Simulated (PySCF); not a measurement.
# A diatomic session: IF

Aim: find the lowest electronic state of IF, scan its bond at several levels of theory, and get bond length, wavenumber and dissociation energy from each curve.

Method: I cc-pVDZ-PP with ECP28, F cc-pVDZ, scalar-relativistic core potentials; program: PySCF 2.14.0.

### 1 Set-up

Settings of the job:

| Quantity | Value |
| --- | --- |
| atoms | I, F |
| charge | 0 |
| basis | I cc-pVDZ-PP with ECP28, F cc-pVDZ |
| Hamiltonian | scalar-relativistic core potentials |
| basis functions | 37 |
| electrons treated | 34 |
| masses in u | 126.9045, 18.9984 |
| levels | PBE0, PBE, r²SCAN, BHandHLYP, PW91, B3LYP, ωB97X, HF, MP2, SCS-MP2, CCSD, CCSD(T) |
| grid | 80 radial by 434 angular points |
| occupations | held fixed by the projection of orbital angular momentum |
| dissociation limit | I + F, each in its ground configuration |
| starting distance in angstrom | 1.925 |
| values of 2S to try | 0, 2 |

Command:

```console
> OMP_NUM_THREADS=1 python dia.py task.json out
```

Further steps of the session: First curve: PBE0; Other states along the same grid; PBE (GGA); r²SCAN; BHandHLYP (global hybrid GGA); PW91; B3LYP (global hybrid GGA); ωB97X; RHF (mean field); MP2 and coupled cluster.

**Question.** What will these runs give? Wanted: for each run, Re; ωe; De; μ.

As calculated:

Lowest PBE0 solution found, without spin–orbit coupling: ¹Σ⁺ (singlet), closed shell. State 2 has its PBE0 minimum 1.55 eV higher. The other levels ran on the lowest alone.

| level | Re (Å) | ωe (cm⁻¹) | De (eV) | μ (D) |
| --- | --- | --- | --- | --- |
| RHF | 1.924 | 682 | 0.377 | -2.74 |
| RHF-MP2 | 1.965 | 613 | 2.29 | n/a |
| RHF-SCS-MP2 | 1.970 | 602 | 2.20 | n/a |
| RHF-CCSD | 1.967 | 605 | 2.00 | n/a |
| RHF-CCSD(T) | 1.976 | 585 | 2.12 | n/a |
| PBE | 1.981 | 585 | 3.04 | -2.07 |
| PW91 | 1.979 | 587 | 3.08 | -2.08 |
| r²SCAN | 1.965 | 606 | 2.63 | -2.14 |
| B3LYP | 1.968 | 604 | 2.59 | -2.26 |
| PBE0 | 1.953 | 626 | 2.51 | -2.23 |
| BHandHLYP | 1.940 | 648 | 1.99 | -2.44 |
| ωB97X | 1.952 | 635 | 2.54 | -2.36 |
| measured | 1.909759 | 610.24 | n/a | n/a |

De is counted to I + F in their ground configurations. A positive dipole means I(−)F(+).

Measured values: Huber and Herzberg, Constants of Diatomic Molecules, 1979.

Differences from the measured constants:

| level | Re (mÅ) | ωe (%) |
| --- | --- | --- |
| RHF | +14 | +11.7 |
| RHF-MP2 | +55 | +0.4 |
| RHF-SCS-MP2 | +60 | -1.3 |
| RHF-CCSD | +57 | -0.9 |
| RHF-CCSD(T) | +66 | -4.2 |
| PBE | +71 | -4.1 |
| PW91 | +69 | -3.7 |
| r²SCAN | +55 | -0.7 |
| B3LYP | +59 | -0.9 |
| PBE0 | +43 | +2.6 |
| BHandHLYP | +30 | +6.1 |
| ωB97X | +42 | +4.1 |

What this shows: Against the measured constants, the bond length is nearest at RHF (+14 mÅ) and farthest at PBE (+71 mÅ); the wavenumber is nearest at RHF-MP2 (+0.4 %) and farthest at RHF (+11.7 %). In a basis this small the correlated methods are far from their limit, so the ranking is that of method and basis together. Of the levels with a De here, RHF gives the least (0.377 eV) and PW91 the most (3.08 eV).

Correlated steps freeze 5 core orbitals. These are scalar-relativistic numbers at best; spin–orbit coupling would shift them, the dissociation energy most.

**Sources of the measured values.**

From Huber and Herzberg, Constants of Diatomic Molecules, 1979, for the gas: bond length Re 1.90976 Å; harmonic wavenumber ωe 610.24 cm⁻¹.
